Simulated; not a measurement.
This script for a frozen displacement of one atom of RbBa3, space group Fm-3m with the Python package of the program (0.2.0) holds a mistake.

Input file `rbba3.extxyz`:
```text
4
Lattice="0.0 5.181155 5.181155 5.181155 0.0 5.181155 5.181155 5.181155 0.0" Properties=species:S:1:pos:R:3 pbc="T T T"
Rb    0.00000000    0.00000000    0.00000000
Ba    2.59057750    2.59057750    2.59057750
Ba    7.77173250    7.77173250    7.77173250
Ba    5.18115500    5.18115500    5.18115500
```

`push.py`
```python
import dft
import numpy as np

FUNCTIONAL = 'r2scan'
ECUT = 600
FILLING = 'cold'
SIGMA = 0.15
METHOD = 'mp2'

cell = dft.Crystal.from_extxyz('rbba3.extxyz')

inverse = np.linalg.inv(np.array(cell.lattice.vectors))
home = np.array(cell.sites[3].position)
values = np.linspace(-0.1, 0.1, 5)
energies, pulls = [], []
for shift in values:
    moved = cell.move(3, to=home + shift * inverse[1])
    base = (
        moved.calculation()
        .functional(FUNCTIONAL)
        .basis(ECUT)
        .kpoints(4)
        .occupations(FILLING, width=SIGMA)
        .correlation(METHOD)
        .forces()
    )
    r = base.run(threads=1, pin='off').report
    energies.append(r['free_energy_ev'])
    pulls.append(r['forces_ev_ang'][3][1])

print('shift (A)   dE (eV)   force along y (eV/A)')
for shift, e, f in zip(values, energies, pulls):
    print(f'{shift:8.3f} {e - energies[2]:10.5f} {f:12.4f}')
print(f'stiffness from energies {2 * np.polyfit(values, energies, 2)[0]:.3f}, from forces {-np.polyfit(values, pulls, 1)[0]:.3f} eV/A^2')
```

`python push.py` gives:
```text
Traceback (most recent call last):
  File "push.py", line 27, in <module>
    r = base.run(threads=1, pin='off').report
        ~~~~~~~~^^^^^^^^^^^^^^^^^^^^^^
  ...
dft.RefusalError: invalid value for `correlation`: it needs basis.gaussian or hamiltonian.integrals
```
(Library frames cut from the traceback.)

What is wrong, and how is it mended?

The fault: a wavefunction method is asked of a plane-wave crystal. The correction:

```diff
--- before
+++ after
@@ -7,3 +7,2 @@
 SIGMA = 0.15
-METHOD = 'mp2'
 
@@ -23,3 +22,2 @@
         .occupations(FILLING, width=SIGMA)
-        .correlation(METHOD)
         .forces()
```

With that change:

`python push.py` gives:
```text
shift (A)   dE (eV)   force along y (eV/A)
  -0.100    0.00727       0.1451
  -0.050    0.00182       0.0727
   0.000    0.00000      -0.0000
   0.050    0.00182      -0.0727
   0.100    0.00727      -0.1451
stiffness from energies 1.454, from forces 1.452 eV/A^2
```

What to keep in mind:
- For a metal this k-point mesh is coarse: on a finer one energies can move by several to tens of meV an atom and pressures by half a GPa or more, differences at one mesh by less.
- In a metal a curvature from energy changes of a few meV or less hangs on mesh and smearing, in size and even in sign.
- This cell is a computed structure, which may not be the phase found in nature.
- All periodic images of the atom move with it, so the curvature is one diagonal element of the zone-centre force constants and no normal mode; a positive value doesn't exclude soft modes in which several atoms move.
- Hardware and time: 90 s on 1 thread of Arm Neoverse V2 (shared host), peak memory 1.5 GiB.
